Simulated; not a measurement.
Born–Oppenheimer molecular dynamics of a periodic cell of 22 atoms, CaB2H8 (host CaB2H8, host structure Fddd). It starts from an unrelaxed structure (largest force component 0.18 eV/Å).

Method: DFT PBE-D3(BJ), scalar-relativistic, plane waves, PAW. Settings: accuracy low, cutoff 420 eV, k mesh 2x2x2, fermi-dirac smearing 0.05 eV, no spin polarisation.

```
ensemble                      : NVE (velocity Verlet)
time step                     : 0.5 fs
steps asked                   : 170
starting velocities drawn for : 1800 K
seed                          : 576213
```

Frames 2.5 fs apart, positions in Å, forces in eV/Å.

Velocities at 15.0 fs (Å/ps):

```
Ca -0.30 -4.47 -6.82
Ca -1.80 -0.89 9.79
B -4.27 16.13 -3.51
B -1.25 14.42 1.76
B -8.58 -1.77 -8.85
B 3.52 -0.67 0.14
H -53.94 -5.14 46.33
H 39.34 -41.29 -34.46
H 1.08 -73.49 1.64
H 95.13 8.13 -32.75
H -40.69 12.82 2.79
H 62.52 5.20 8.16
H -18.20 38.92 8.86
H 25.15 -11.73 34.46
H 2.40 0.91 17.25
H 4.83 -10.19 -12.32
H 3.64 -33.94 -45.57
H 34.14 26.55 4.37
H -52.15 26.76 6.97
H 7.50 49.38 -57.24
H 16.53 -27.54 44.18
H 69.90 -53.77 1.28
```

```xyz
22
Lattice="0.0000 4.4388 6.6550 3.7887 0.0000 6.6550 3.7887 4.4388 0.0000" Properties=species:S:1:pos:R:3:forces:R:3 time_fs=15.0 energy_less_start_eV=1.004 T=1431
Ca 5.679 6.582 9.880 0.31 0.65 0.07
Ca 3.765 4.420 6.819 -0.07 0.31 -0.55
B 5.560 6.837 12.829 -1.30 1.20 -1.29
B 5.889 6.655 7.088 -2.20 0.25 0.15
B 3.711 4.445 3.615 -0.01 -0.16 0.27
B 3.866 4.488 9.558 -0.37 -0.51 1.32
H 4.311 2.177 5.904 1.36 0.14 -0.08
H 2.538 6.883 5.232 0.09 -0.25 0.04
H 3.083 2.283 7.788 0.29 -0.10 0.05
H 4.816 6.808 7.894 0.94 -0.40 -1.23
H 4.803 4.527 4.163 0.08 -0.08 0.05
H 2.822 4.582 4.486 0.10 0.11 -0.35
H 2.740 4.866 9.187 0.58 -0.18 -0.41
H 4.807 4.394 8.813 0.17 -0.03 -0.62
H 3.490 3.368 3.087 0.12 -0.22 0.04
H 3.699 5.273 2.704 -0.07 0.06 0.26
H 3.836 3.365 10.130 0.02 0.62 -0.25
H 4.253 5.277 10.423 -0.87 -0.65 0.16
H 5.728 3.551 6.547 0.08 -0.07 0.34
H 2.147 6.119 6.990 0.44 -1.10 1.23
H 1.916 3.152 6.316 0.24 0.19 0.14
H 5.833 5.671 6.331 0.08 0.19 0.66
22
Lattice="0.0000 4.4388 6.6550 3.7887 0.0000 6.6550 3.7887 4.4388 0.0000" Properties=species:S:1:pos:R:3:forces:R:3 time_fs=17.5 energy_less_start_eV=2.402 T=920
Ca 5.678 6.571 9.863 0.40 0.83 -0.20
Ca 3.761 4.418 6.843 -0.20 0.39 -0.52
B 5.545 6.882 12.814 -1.54 1.59 -2.76
B 5.883 6.688 7.092 2.63 -4.11 -0.86
B 3.690 4.441 3.593 0.69 -0.07 -0.39
B 3.874 4.486 9.563 -0.37 0.13 1.32
H 4.228 2.169 6.014 2.14 0.20 -0.46
H 2.625 6.779 5.163 -1.17 0.39 1.24
H 3.095 2.103 7.792 0.18 0.57 -0.18
H 5.052 6.818 7.795 -3.22 -0.10 1.86
H 4.716 4.556 4.172 1.22 -0.12 0.14
H 2.966 4.600 4.504 -1.43 0.33 0.49
H 2.722 4.954 9.199 1.32 -0.58 -0.30
H 4.873 4.365 8.877 -0.15 0.21 -0.85
H 3.498 3.359 3.128 -0.05 -0.67 -0.20
H 3.707 5.250 2.680 -0.20 0.18 0.16
H 3.845 3.303 10.012 -0.08 0.91 0.08
H 4.305 5.312 10.436 -1.38 -1.51 0.00
H 5.607 3.610 6.570 0.83 -0.58 -0.13
H 2.189 6.192 6.907 0.96 -1.90 2.41
H 1.963 3.111 6.409 0.12 2.38 -1.93
H 6.003 5.558 6.361 -0.72 1.52 1.08
22
Lattice="0.0000 4.4388 6.6550 3.7887 0.0000 6.6550 3.7887 4.4388 0.0000" Properties=species:S:1:pos:R:3:forces:R:3 time_fs=20.0 energy_less_start_eV=2.761 T=787
Ca 5.679 6.562 9.846 0.25 0.66 -0.08
Ca 3.756 4.417 6.867 -0.27 0.63 -0.34
B 5.522 6.934 12.785 0.47 -1.08 -0.21
B 5.891 6.700 7.091 4.09 -3.61 -2.02
B 3.673 4.436 3.569 1.06 -0.39 0.26
B 3.879 4.484 9.574 0.24 0.16 0.31
H 4.267 2.173 6.097 1.57 0.05 -0.79
H 2.645 6.697 5.162 -1.50 0.87 1.23
H 3.117 1.956 7.786 -0.16 1.18 -0.29
H 5.107 6.821 7.800 -4.13 0.03 2.56
H 4.696 4.577 4.188 1.12 -0.22 -0.22
H 3.031 4.637 4.546 -1.55 0.28 0.20
H 2.778 5.008 9.191 1.06 -0.63 -0.39
H 4.929 4.350 8.892 -0.65 0.46 -0.53
H 3.503 3.313 3.159 -0.11 -0.30 -0.09
H 3.704 5.238 2.666 -0.22 0.23 0.01
H 3.849 3.292 9.898 -0.21 0.46 0.44
H 4.280 5.264 10.451 -0.92 -1.08 0.40
H 5.535 3.638 6.586 1.39 -0.56 -0.34
H 2.276 6.169 6.948 -0.44 0.32 0.31
H 2.019 3.191 6.405 0.22 0.90 -1.00
H 6.130 5.531 6.451 -1.30 1.64 0.59
22
Lattice="0.0000 4.4388 6.6550 3.7887 0.0000 6.6550 3.7887 4.4388 0.0000" Properties=species:S:1:pos:R:3:forces:R:3 time_fs=22.5 energy_less_start_eV=2.536 T=869
Ca 5.679 6.554 9.829 0.15 0.35 0.54
Ca 3.751 4.417 6.889 0.07 0.91 -0.10
B 5.503 6.981 12.755 2.71 -2.01 1.37
B 5.918 6.694 7.081 -0.23 -0.10 0.85
B 3.662 4.428 3.548 1.21 -0.57 1.77
B 3.887 4.483 9.587 0.92 -0.44 -0.90
H 4.390 2.178 6.134 -0.76 -0.53 -0.80
H 2.580 6.665 5.230 -0.96 0.89 0.29
H 3.131 1.879 7.765 -0.17 1.57 0.08
H 4.943 6.824 7.931 0.32 -0.32 -1.67
H 4.738 4.586 4.190 0.16 -0.33 -0.72
H 3.008 4.688 4.595 -0.70 -0.05 -0.95
H 2.893 5.028 9.159 -0.05 -0.19 -0.69
H 4.949 4.362 8.876 -0.74 0.57 -0.07
H 3.501 3.251 3.185 -0.13 0.45 0.07
H 3.689 5.239 2.652 -0.19 0.09 -0.05
H 3.840 3.307 9.810 -0.33 -0.36 0.59
H 4.202 5.154 10.492 -0.01 0.05 1.24
H 5.543 3.635 6.583 1.35 0.12 -0.20
H 2.343 6.156 7.016 -1.08 1.20 -0.61
H 2.085 3.321 6.343 -0.16 -1.64 0.59
H 6.183 5.595 6.573 -1.37 0.34 -0.62
22
Lattice="0.0000 4.4388 6.6550 3.7887 0.0000 6.6550 3.7887 4.4388 0.0000" Properties=species:S:1:pos:R:3:forces:R:3 time_fs=25.0 energy_less_start_eV=3.172 T=638
Ca 5.680 6.546 9.812 0.03 0.23 0.90
Ca 3.746 4.418 6.912 0.46 1.01 -0.06
B 5.497 7.018 12.733 2.46 -1.25 3.24
B 5.946 6.686 7.075 -1.97 2.98 1.93
B 3.657 4.418 3.536 1.20 -0.31 2.21
B 3.899 4.479 9.595 1.28 -0.67 -0.63
H 4.469 2.152 6.125 -2.45 -0.84 -0.51
H 2.465 6.682 5.309 1.11 0.09 -1.98
H 3.136 1.894 7.750 0.07 1.55 0.56
H 4.781 6.809 7.982 1.61 -0.24 -2.38
H 4.791 4.575 4.151 -0.53 -0.32 -0.80
H 2.942 4.737 4.591 0.00 -0.33 -1.33
H 3.005 5.036 9.087 -0.98 0.31 -0.78
H 4.926 4.407 8.856 -0.27 0.44 0.31
H 3.492 3.214 3.215 -0.17 0.77 0.05
H 3.662 5.245 2.637 -0.11 -0.22 0.03
H 3.813 3.303 9.756 -0.32 -0.58 0.38
H 4.120 5.043 10.602 0.26 0.29 0.87
H 5.629 3.639 6.569 0.76 0.68 -0.06
H 2.348 6.210 7.051 -0.99 1.05 -0.76
H 2.142 3.362 6.310 -0.54 -2.37 0.90
H 6.156 5.671 6.656 -0.92 -2.28 -2.08
22
Lattice="0.0000 4.4388 6.6550 3.7887 0.0000 6.6550 3.7887 4.4388 0.0000" Properties=species:S:1:pos:R:3:forces:R:3 time_fs=27.5 energy_less_start_eV=2.289 T=960
Ca 5.681 6.538 9.797 -0.29 0.23 0.78
Ca 3.741 4.420 6.934 0.50 0.88 -0.40
B 5.504 7.047 12.728 0.16 -1.40 3.59
B 5.963 6.693 7.079 -2.30 1.09 1.34
B 3.659 4.406 3.535 0.88 0.24 1.59
B 3.917 4.472 9.601 0.04 -0.28 0.58
H 4.424 2.085 6.084 -0.42 0.49 -0.35
H 2.409 6.707 5.278 1.62 -0.24 -2.37
H 3.144 2.000 7.766 0.11 1.04 0.60
H 4.712 6.781 7.895 1.94 -0.06 -1.72
H 4.815 4.545 4.066 -0.58 -0.16 -0.42
H 2.875 4.767 4.512 0.36 -0.44 -0.88
H 3.065 5.059 8.973 -0.62 0.05 0.13
H 4.890 4.478 8.853 0.56 0.15 0.36
H 3.472 3.219 3.246 -0.22 0.41 -0.14
H 3.629 5.237 2.623 0.00 -0.46 0.05
H 3.767 3.269 9.723 -0.06 0.06 0.02
H 4.051 4.945 10.756 0.14 -0.05 -0.90
H 5.759 3.679 6.549 -0.08 0.38 -0.29
H 2.296 6.325 7.041 -0.54 0.44 -0.57
H 2.168 3.270 6.327 -0.51 -1.31 0.33
H 6.072 5.633 6.627 -0.69 -1.05 -1.34
22
Lattice="0.0000 4.4388 6.6550 3.7887 0.0000 6.6550 3.7887 4.4388 0.0000" Properties=species:S:1:pos:R:3:forces:R:3 time_fs=30.0 energy_less_start_eV=2.036 T=1053
Ca 5.681 6.531 9.782 -0.65 0.22 0.38
Ca 3.737 4.424 6.956 0.41 0.59 -0.93
B 5.513 7.068 12.741 0.25 -1.40 -0.08
B 5.967 6.705 7.090 -2.14 -3.52 1.38
B 3.665 4.395 3.543 0.30 0.55 0.28
B 3.936 4.463 9.609 -1.30 -0.14 0.84
H 4.348 2.045 6.022 1.10 1.46 -0.16
H 2.438 6.723 5.124 -0.16 0.52 0.67
H 3.157 2.166 7.815 -0.25 0.31 0.17
H 4.754 6.749 7.708 1.48 0.20 -0.48
H 4.809 4.506 3.958 0.08 0.09 0.25
H 2.827 4.773 4.383 0.25 -0.30 0.17
H 3.089 5.084 8.868 -0.10 -0.34 1.24
H 4.885 4.557 8.871 0.98 -0.15 0.30
H 3.439 3.246 3.269 -0.27 -0.33 -0.37
H 3.596 5.204 2.611 0.10 -0.44 -0.13
H 3.719 3.238 9.692 0.34 0.67 -0.22
H 3.993 4.847 10.860 0.18 0.03 -1.83
H 5.885 3.740 6.511 -0.86 -0.22 -0.61
H 2.214 6.463 7.002 0.43 -0.85 0.59
H 2.166 3.110 6.354 -0.22 1.63 -1.75
H 5.951 5.537 6.522 0.05 1.40 0.28
22
Lattice="0.0000 4.4388 6.6550 3.7887 0.0000 6.6550 3.7887 4.4388 0.0000" Properties=species:S:1:pos:R:3:forces:R:3 time_fs=32.5 energy_less_start_eV=2.829 T=762
Ca 5.680 6.524 9.769 -0.83 0.26 0.10
Ca 3.734 4.428 6.977 0.39 0.38 -1.26
B 5.523 7.082 12.754 0.09 -0.27 -2.73
B 5.961 6.699 7.109 0.37 -3.37 -0.63
B 3.674 4.387 3.553 -0.18 0.10 -1.04
B 3.948 4.454 9.621 -1.33 0.08 0.02
H 4.333 2.088 5.951 1.32 1.54 0.03
H 2.464 6.766 5.002 -0.59 0.58 2.30
H 3.154 2.351 7.874 -0.69 -0.40 -0.36
H 4.874 6.730 7.497 -1.49 0.51 1.53
H 4.808 4.473 3.865 0.80 0.26 0.78
H 2.793 4.761 4.265 -0.15 0.00 1.21
H 3.105 5.091 8.834 0.06 -0.38 1.65
H 4.934 4.627 8.908 0.48 -0.48 0.45
H 3.391 3.257 3.272 -0.15 -0.55 -0.39
H 3.568 5.145 2.591 0.15 -0.24 -0.37
H 3.690 3.244 9.649 0.57 0.53 -0.31
H 3.945 4.752 10.862 0.26 0.39 -1.42
H 5.961 3.790 6.438 -1.25 -0.52 -0.62
H 2.157 6.550 7.000 1.22 -1.86 1.83
H 2.151 3.032 6.288 0.09 1.68 -1.73
H 5.833 5.514 6.428 0.87 1.75 0.98
22
Lattice="0.0000 4.4388 6.6550 3.7887 0.0000 6.6550 3.7887 4.4388 0.0000" Properties=species:S:1:pos:R:3:forces:R:3 time_fs=35.0 energy_less_start_eV=2.784 T=779
Ca 5.678 6.518 9.755 -0.71 0.44 0.38
Ca 3.732 4.434 6.995 0.37 0.42 -1.23
B 5.535 7.095 12.754 1.35 -0.43 -1.33
B 5.957 6.676 7.123 2.17 -0.56 -3.69
B 3.681 4.380 3.558 -0.28 -0.54 -1.47
B 3.953 4.445 9.634 -0.46 0.40 -1.65
H 4.391 2.220 5.882 0.36 0.88 0.11
H 2.458 6.842 5.008 -0.35 0.18 1.98
H 3.111 2.513 7.912 -0.81 -1.01 -0.61
H 4.902 6.743 7.372 -3.69 0.92 2.29
H 4.848 4.454 3.815 0.32 0.24 0.77
H 2.753 4.748 4.215 0.06 0.07 1.33
H 3.123 5.077 8.893 -0.05 -0.12 1.18
H 5.010 4.669 8.971 -0.33 -0.81 0.47
H 3.336 3.238 3.252 0.21 -0.07 -0.11
H 3.550 5.071 2.550 0.16 -0.04 -0.35
H 3.693 3.277 9.587 0.49 -0.35 -0.32
H 3.912 4.681 10.786 0.26 0.84 0.53
H 5.965 3.811 6.330 -1.12 -0.37 -0.21
H 2.164 6.538 7.090 0.40 -0.77 0.14
H 2.140 3.045 6.131 0.28 -0.25 0.76
H 5.766 5.591 6.390 1.39 0.94 1.03
22
Lattice="0.0000 4.4388 6.6550 3.7887 0.0000 6.6550 3.7887 4.4388 0.0000" Properties=species:S:1:pos:R:3:forces:R:3 time_fs=37.5 energy_less_start_eV=2.628 T=835
Ca 5.675 6.512 9.743 -0.50 0.64 0.86
Ca 3.730 4.439 7.012 0.37 0.56 -1.03
B 5.554 7.104 12.747 2.01 -0.52 1.49
B 5.961 6.649 7.118 -1.96 2.31 -2.81
B 3.688 4.369 3.554 -0.36 -0.68 -1.29
B 3.956 4.438 9.637 0.63 0.06 -1.99
H 4.465 2.401 5.817 -1.49 -0.15 -0.10
H 2.436 6.928 5.123 0.73 -0.56 -0.21
H 3.022 2.616 7.917 -0.36 -1.22 -0.40
H 4.748 6.806 7.373 0.32 0.52 1.09
H 4.904 4.448 3.810 -0.67 0.11 0.50
H 2.719 4.738 4.240 0.81 -0.08 0.72
H 3.136 5.057 9.020 -0.62 0.52 -0.05
H 5.068 4.663 9.061 -0.74 -0.85 0.17
H 3.292 3.214 3.225 0.54 0.34 0.21
H 3.541 4.995 2.489 0.14 0.08 0.03
H 3.725 3.291 9.507 0.33 -0.91 -0.22
H 3.894 4.658 10.740 0.21 0.85 2.02
H 5.904 3.812 6.211 -0.51 0.41 0.46
H 2.196 6.479 7.192 -0.41 0.37 -1.35
H 2.146 3.051 6.011 0.25 -0.69 1.76
H 5.778 5.718 6.410 1.27 -1.11 0.13
```

Of the whole run (85 fs, mean temperature of the second half 826 K): The conserved energy stayed within 0.97 meV per atom of its start (net change 0.38 meV per atom), so the integration is sound. The temperature averaged 0.46 of the 1800 K drawn at the start: a run that starts near a minimum puts about half its kinetic energy into the potential. A run of 0.085 ps of so small a system gives no equilibrium averages. Limits of this set-up: coarse k mesh, low accuracy level.

Run time: 6.6 min on 1 thread of Arm Neoverse V2, on a shared host, peak memory 0.6 GiB.
